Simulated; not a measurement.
# SnH− (triplet): correlated methods under varied settings at distance Sn1–H2 = 1.811 Å

Aim: run SnH− (triplet) at one geometry under a spread of methods and options, and see what each costs and gives.

Method: the settings change from run to run; program: unnamed code, Gaussian basis.

26 further runs of the same task are left out: 20 that didn't finish, 6 set aside as unsound or not needed.

### Step 1. The geometry

The geometry derives from a PBE0/def2-TZVPD stationary point (not a proven minimum). One bond is set to the value named and the two fragments are kept rigid. No spin-orbit coupling is included. Elements past krypton take def2 core potentials.

2 atoms, charge -1, spin multiplicity 3.

Atoms are counted from 1 here; the program's logs count them from 0.

Bond lengths: Sn1–H2 1.811 Å.

### Step 2. NEVPT4(SD)(4,3)/def2-SVPD

in.yaml

```yaml
crystal:
  periodic: [false, false, false]
  atoms:
    - {symbol: Sn, position_ang: [0.000000, 0.000000, 0.000000]}
    - {symbol: H, position_ang: [0.000000, 0.000000, 1.811200]}
basis:
  gaussian: {orbitals: def2-SVPD}
total_charge: -1
magnetization: {spin_polarized: false, initial_magnetization: 2}
correlation: {method: fic_nevpt4_sd, electrons: outside_noble_gas, active_space: {window: {electrons: 4, orbitals: 3}}}
```

On the command line:

```console
$ dft run in.yaml --threads 1 --pin off --events-out ev --progress --plain --max-ram 2393MiB
```

What it wrote:

```text
Functional definition: HF
  name "HF"
  cite "Fock, Z. Phys. 61, 126 (1930) doi:10.1007/BF01340294"
  parent pbe
  exchange = exact_x
  correlation = 0
505 factors; integrals over basis functions are off by at most 3.0e-4 eV
mean field evaluation 1: about -5820.5851 eV, gradient 8.5e0 eV
mean field evaluation 2: about -5820.5920 eV, gradient 8.5e0 eV
mean field evaluation 4: about -5821.0093 eV, gradient 7.2e-1 eV
mean field evaluation 8: about -5821.0156 eV, gradient 1.6e-1 eV
mean field -5821.01583692 eV, -213.9183863806 hartree, gradient 4.1e-6 eV, S^2 2.000000; 0 other end points of the search recorded, 0 dependent functions left out
reference -5821.01583692 eV, -213.9183863806 hartree; 13, 11 occupied and 27, 29 virtual orbitals, 505 factors
state -5821.01583692 eV, -213.9183863806 hartree
state -5821.01583692 eV, -213.9183863806 hartree; corrected -5823.49091194 eV, -214.0093437100 hartree
WARN: 1 active orbitals are nearly empty or full. The corrections depend on them more than the energy does, and are more stable in an active space without them
Total energy: -5823.49091194 eV, -214.0093437100 hartree
```

It took 4.2 s on 1 thread of AMD EPYC, shared host.

From the report: 2 determinants; active occupations 2.00, 1.00, 1.00. The report marks this result as in doubt.

### Step 3. HF/def2-SVPD

in.yaml: that of step 2 with these lines changed.

```diff
@@ -9,2 +9,3 @@
 magnetization: {spin_polarized: false, initial_magnetization: 2}
-correlation: {method: fic_nevpt4_sd, electrons: outside_noble_gas, active_space: {window: {electrons: 4, orbitals: 3}}}
+hamiltonian: {xc: hf}
+output: {orbitals: {seedname: orbitals}}
```

The command is unchanged.

What it wrote:

```text
Functional definition: HF
  name "HF"
  cite "Fock, Z. Phys. 61, 126 (1930) doi:10.1007/BF01340294"
  parent pbe
  exchange = exact_x
  correlation = 0
505 factors; integrals over basis functions are off by at most 3.0e-4 eV
mean field evaluation 1: about -5820.5851 eV, gradient 8.5e0 eV
mean field evaluation 2: about -5820.5920 eV, gradient 8.5e0 eV
mean field evaluation 4: about -5821.0093 eV, gradient 7.2e-1 eV
mean field evaluation 8: about -5821.0156 eV, gradient 1.6e-1 eV
mean field -5821.01583692 eV, -213.9183863806 hartree, gradient 1.6e-5 eV, S^2 2.000000; 0 other end points of the search recorded, 0 dependent functions left out
reference -5821.01583692 eV, -213.9183863806 hartree; 13, 11 occupied and 27, 29 virtual orbitals, 505 factors
Total energy: -5821.01583692 eV, -213.9183863806 hartree
```

Run time: 1.9 s. Hardware: 1 thread of AMD EPYC, shared host.

### Step 4. CASCI(6,6)/def2-SVPD

in.yaml

```yaml
crystal:
  periodic: [false, false, false]
  atoms:
    - {symbol: Sn, position_ang: [0.000000, 0.000000, 0.000000]}
    - {symbol: H, position_ang: [0.000000, 0.000000, 1.811200]}
basis:
  gaussian: {orbitals: def2-SVPD, point_charges: [{charge: 0.50, position_ang: [2.981, 0.893, -0.759]}]}
total_charge: -1
magnetization: {spin_polarized: false, initial_magnetization: 2}
correlation: {active_space: {window: {electrons: 6, orbitals: 6}, fixed_orbitals: true, states: [{multiplicity: 3, weights: [0.5, 1, 1]}], root: 1}}
accuracy: high
output: {forces: true}
```

Launched as before.

What it wrote:

```text
Functional definition: HF
  name "HF"
  cite "Fock, Z. Phys. 61, 126 (1930) doi:10.1007/BF01340294"
  parent pbe
  exchange = exact_x
  correlation = 0
888 factors; integrals over basis functions are off by at most 2.5e-9 eV
mean field evaluation 1: about -5822.9616 eV, gradient 9.5e0 eV
mean field evaluation 2: about -5823.0005 eV, gradient 9.4e0 eV
mean field evaluation 4: about -5823.5179 eV, gradient 7.9e-1 eV
mean field evaluation 8: about -5823.5279 eV, gradient 1.9e-1 eV
mean field evaluation 16: about -5823.5288 eV, gradient 9.1e-7 eV
mean field -5823.52877626 eV, -214.0107351981 hartree, gradient 5.5e-8 eV, S^2 2.000000; 0 other end points of the search recorded, 0 dependent functions left out
reference -5823.52877626 eV, -214.0107351981 hartree; 13, 11 occupied and 27, 29 virtual orbitals, 888 factors
state -5823.63708230 eV, -214.0147153716 hartree
state -5821.13263109 eV, -213.9226784873 hartree
state -5820.87355885 eV, -213.9131577579 hartree
the calculation of the forces begins
Total energy: -5821.13263109 eV, -213.9226784873 hartree
Atom 0 at     0.000000     0.000000     0.000000 Å, force     0.689694     0.206608     0.213155 eV/Å
Atom 1 at     0.000000     0.000000     1.811200 Å, force    -0.013523    -0.004051    -0.377100 eV/Å
Dipole moment:    -0.450397    -0.134923     0.174349 e Å
```

It took 6.5 s on 1 thread of AMD EPYC, shared host.

From the report: 400 determinants; active occupations (of the averaged states) 1.99, 1.74, 1.08, 0.61, 0.56, 0.02.

### Step 5. MP2 on UHF/def2-SVPD

in.yaml

```yaml
crystal:
  periodic: [false, false, false]
  atoms:
    - {symbol: Sn, position_ang: [0.000000, 0.000000, 0.000000]}
    - {symbol: H, position_ang: [0.000000, 0.000000, 1.811200]}
basis:
  gaussian: {orbitals: def2-SVPD, point_charges: [{charge: 0.50, position_ang: [4.208, 0.806, -0.459]}]}
total_charge: -1
magnetization: {spin_polarized: true, initial_magnetization: 2}
correlation: {method: mp2, electrons: outside_noble_gas}
scf: {lower_state_search: off}
```

The command is unchanged.

What it wrote:

```text
Functional definition: HF
  name "HF"
  cite "Fock, Z. Phys. 61, 126 (1930) doi:10.1007/BF01340294"
  parent pbe
  exchange = exact_x
  correlation = 0
these checks for a lower state are left out or cut short: stability, starts, cluster_reference, orbital_swaps, neighbouring_geometries, increment
505 factors; integrals over basis functions are off by at most 3.0e-4 eV
mean field evaluation 1: about -5822.3303 eV, gradient 6.7e0 eV
mean field evaluation 2: about -5822.3410 eV, gradient 6.7e0 eV
mean field evaluation 4: about -5822.8709 eV, gradient 1.1e0 eV
mean field evaluation 8: about -5822.9026 eV, gradient 6.0e-2 eV
mean field -5822.90285680 eV, -213.9877330820 hartree, gradient 3.6e-6 eV, S^2 2.025455; 0 other end points of the search recorded, 0 dependent functions left out
9 core orbitals not correlated: weight in the atoms' cores, before any rotation towards them, 0.999 or more for the frozen orbitals, at most 0.001 for the correlated occupied ones
reference -5822.90285680 eV, -213.9877330820 hartree; 4, 2 occupied and 27, 29 virtual orbitals, 505 factors
second order -1.79768557 eV of doubles, -0.00000000 eV of singles
Total energy: -5824.70054237 eV, -214.0537968082 hartree
Checks for a lower state left out: stability, starts, cluster_reference, orbital_swaps, neighbouring_geometries, increment
```

Run time: 1.9 s. Hardware: 1 thread of AMD EPYC, shared host.

From the report: ⟨S²⟩ of the determinant 2.025 (pure triplet: 2.00).

### Step 6. MRCISD+Q(2,7)/def2-SVP

in.yaml

```yaml
crystal:
  periodic: [false, false, false]
  atoms:
    - {symbol: Sn, position_ang: [0.000000, 0.000000, 0.000000]}
    - {symbol: H, position_ang: [0.000000, 0.000000, 1.811200]}
basis:
  gaussian: {orbitals: def2-SVP}
total_charge: -1
magnetization: {spin_polarized: false, initial_magnetization: 2}
correlation: {method: fic_mrcisd_q, electrons: outside_noble_gas, active_space: {window: {electrons: 2, orbitals: 7}}}
```

Same command.

What it wrote:

```text
Functional definition: HF
  name "HF"
  cite "Fock, Z. Phys. 61, 126 (1930) doi:10.1007/BF01340294"
  parent pbe
  exchange = exact_x
  correlation = 0
393 factors; integrals over basis functions are off by at most 6.1e-4 eV
mean field evaluation 1: about -5820.5577 eV, gradient 8.3e0 eV
mean field evaluation 2: about -5820.5760 eV, gradient 8.3e0 eV
mean field evaluation 4: about -5820.9716 eV, gradient 6.8e-1 eV
mean field evaluation 8: about -5820.9767 eV, gradient 2.0e-2 eV
mean field -5820.97669059 eV, -213.9169477796 hartree, gradient 1.2e-6 eV, S^2 2.000000; 0 other end points of the search recorded, 0 dependent functions left out
reference -5820.97669059 eV, -213.9169477796 hartree; 13, 11 occupied and 18, 20 virtual orbitals, 393 factors
state -5821.07199618 eV, -213.9204501955 hartree
contracted CI cycle   1: correlation 0.00000000 eV, 0.0000000000 hartree, residual 9.22e0 eV
contracted CI cycle   2: correlation -2.01929670 eV, -0.0742077852 hartree, residual 1.63e0 eV
contracted CI cycle   3: correlation -2.09156427 eV, -0.0768635693 hartree, residual 4.60e-1 eV
contracted CI cycle   4: correlation -2.09662857 eV, -0.0770496789 hartree, residual 1.52e-1 eV
contracted CI cycle   5: correlation -2.09712768 eV, -0.0770680206 hartree, residual 4.12e-2 eV
contracted CI cycle   6: correlation -2.09716162 eV, -0.0770692682 hartree, residual 1.15e-2 eV
contracted CI cycle   7: correlation -2.09716407 eV, -0.0770693580 hartree, residual 2.96e-3 eV
contracted CI cycle   8: correlation -2.09716423 eV, -0.0770693641 hartree, residual 7.62e-4 eV
state -5821.07199618 eV, -213.9204501955 hartree; corrected -5823.31020539 eV, -214.0027028667 hartree
WARN: 1 active orbitals are nearly empty or full. The corrections depend on them more than the energy does, and are more stable in an active space without them
Total energy: -5823.31020539 eV, -214.0027028667 hartree
```

Wall time 6.5 s (1 thread of AMD EPYC, shared host).

From the report: 12 determinants; active occupations 1.00, 1.00, 0.00, 0.00, 0.00, 0.00, 0.00. The report marks this result as in doubt.

### Step 7. CCSD on UHF/def2-SVPD

in.yaml

```yaml
crystal:
  periodic: [false, false, false]
  atoms:
    - {symbol: Sn, position_ang: [0.000000, 0.000000, 0.000000]}
    - {symbol: H, position_ang: [0.000000, 0.000000, 1.811200]}
basis:
  gaussian: {orbitals: def2-SVPD, point_charges: [{charge: 1.00, position_ang: [3.182, 0.857, -0.681]}]}
total_charge: -1
magnetization: {spin_polarized: true, initial_magnetization: 2}
correlation: {method: ccsd, electrons: outside_noble_gas}
scf: {lower_state_search: off}
output: {forces: true}
```

Launched as before.

What it wrote:

```text
Functional definition: HF
  name "HF"
  cite "Fock, Z. Phys. 61, 126 (1930) doi:10.1007/BF01340294"
  parent pbe
  exchange = exact_x
  correlation = 0
these checks for a lower state are left out or cut short: starts, cluster_reference, orbital_swaps, neighbouring_geometries, increment
505 factors; integrals over basis functions are off by at most 3.0e-4 eV
mean field evaluation 1: about -5825.4226 eV, gradient 8.8e0 eV
mean field evaluation 2: about -5825.5034 eV, gradient 8.6e0 eV
mean field evaluation 4: about -5826.4195 eV, gradient 1.4e0 eV
mean field evaluation 8: about -5826.5205 eV, gradient 1.7e-1 eV
mean field evaluation 16: about -5826.5251 eV, gradient 1.7e-6 eV
mean field -5826.52512088 eV, -214.1208488318 hartree, gradient 9.1e-6 eV, S^2 2.030807; 0 other end points of the search recorded, 0 dependent functions left out
9 core orbitals not correlated: weight in the atoms' cores, before any rotation towards them, 0.999 or more for the frozen orbitals, at most 0.001 for the correlated occupied ones
reference -5826.52512088 eV, -214.1208488318 hartree; 4, 2 occupied and 27, 29 virtual orbitals, 505 factors
second order -1.73619481 eV of doubles, -0.00000000 eV of singles
cycle   1  -2.11194348 eV  change   -3.8e-1 eV  update   6.2e-2
cycle   2  -2.27700045 eV  change   -1.7e-1 eV  update   2.7e-2
cycle   3  -2.28723562 eV  change   -1.0e-2 eV  update   8.7e-3
cycle   4  -2.28913711 eV  change   -1.9e-3 eV  update   2.9e-3
cycle   5  -2.28902603 eV  change    1.1e-4 eV  update   1.3e-3
cycle   6  -2.28882354 eV  change    2.0e-4 eV  update   5.7e-4
cycle   7  -2.28911835 eV  change   -2.9e-4 eV  update   2.6e-4
cycle   8  -2.28907837 eV  change    4.0e-5 eV  update   1.3e-4
cycle   9  -2.28903555 eV  change    4.3e-5 eV  update   6.9e-5
cycle  10  -2.28906287 eV  change   -2.7e-5 eV  update   2.6e-5
cycle  11  -2.28906966 eV  change   -6.8e-6 eV  update   1.1e-5
cycle  12  -2.28906326 eV  change    6.4e-6 eV  update   4.1e-6
cycle  13  -2.28906264 eV  change    6.2e-7 eV  update   1.4e-6
cycle  14  -2.28906348 eV  change   -8.4e-7 eV  update   5.0e-7
the calculation of the forces begins
Total energy: -5828.81418436 eV, -214.2049703631 hartree
Atom 0 at     0.000000     0.000000     0.000000 Å, force     2.096056     0.564526    -0.277456 eV/Å
Atom 1 at     0.000000     0.000000     1.811200 Å, force     0.032660     0.008796    -0.196715 eV/Å
Dipole moment:    -1.294197    -0.348563     0.122317 e Å
Checks for a lower state left out: starts, cluster_reference, orbital_swaps, neighbouring_geometries, increment
```

Wall time 6.5 s (1 thread of AMD EPYC, shared host).

From the report: ⟨S²⟩ of the determinant 2.031 (pure triplet: 2.00); correlation -2.2891 eV; T1 0.021; largest double amplitude 0.05.

(Part 1 of 2 ends here.)
